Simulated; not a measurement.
# CoIr under changes of volume

One of the cells (12.649 Å³/atom); the others are scaled copies at fixed shape and fractional positions:

```xyz
2
Lattice="1.3242 0.7645 4.1648 -1.3242 0.7645 4.1648 0.0000 -1.5291 4.1648" Properties=species:S:1:pos:R:3 pbc="T T T"
Ir    0.0000    0.0000    6.2472
Co    0.0000    0.0000    0.0000
```

The cell comes from a database or a generator and needn't be the stable form of this composition.

| Quantity | Value |
| --- | --- |
| Program | unnamed code |
| Functional | PBEsol |
| Potentials or basis | built-in PAW |
| Cutoff | 420 eV (not typed: the program's choice for these potentials) |
| k mesh | 12 × 12 × 12 |
| Occupations | fermi-dirac, width 0.05 eV |
| Spin | collinear spin, ferromagnetic start |
| Starting moments | [0.6, 2.0] μB |

| volume (Å³/atom) | energy over the lowest point (meV/atom) | pressure (GPa) | moment (μB per cell) |
| --- | --- | --- | --- |
| 11.890 | 22.45 | 14.3 | 1.27 |
| 12.143 | 5.73 | 7.0 | 1.36 |
| 12.396 | 0.00 | 0.6 | 1.46 |
| 12.649 | 3.86 | -5.1 | 1.55 |
| 12.902 | ? | ? | ? |
| 13.155 | 35.63 | -14.4 | 1.74 |
| 13.408 | 61.62 | -18.3 | 1.83 |

Task: What does the run at 12.902 Å³/atom give?

Result: Energy over the lowest point 16.10 meV/atom; pressure -10.0 GPa; moment 1.65 μB per cell.

Worked out: A Birch-Murnaghan fit of order 3 (a polynomial in V^(-2/3)) to the other rows has its minimum at 12.42 Å³/atom with B0 = V·E''(V) = 295 GPa and B' = 5.6 at fixed shape and positions, which overstates the stiffness. It gives 16.08 meV/atom at 12.902 Å³/atom, against the run's 16.10, and -dE/dV = -10.2 GPa, against -10.0. A straight line through the other rows of the moment, of slope 0.37 μB per Å³/atom, gives 1.64 μB, against the run's 1.65.

Energies are extrapolated to zero smearing.

Caveats: the PAW data sets come from PBE, with cores solved anew for the run's functional, which leaves a small shift of forces and pressure.

Time and hardware: 7 timed runs behind this (PBEsol single point; inputs of 2 atoms) took 12 to 17 s of wall time each (median 13 s), on one thread of Intel Xeon at 2.3 GHz. Launch command: `dft run input.yaml --threads 1 --pin off --max-ram 3584MiB --backend cpu --events-out ev --progress --plain --runs-dir out`. The hosts were shared, and the program was a development build.
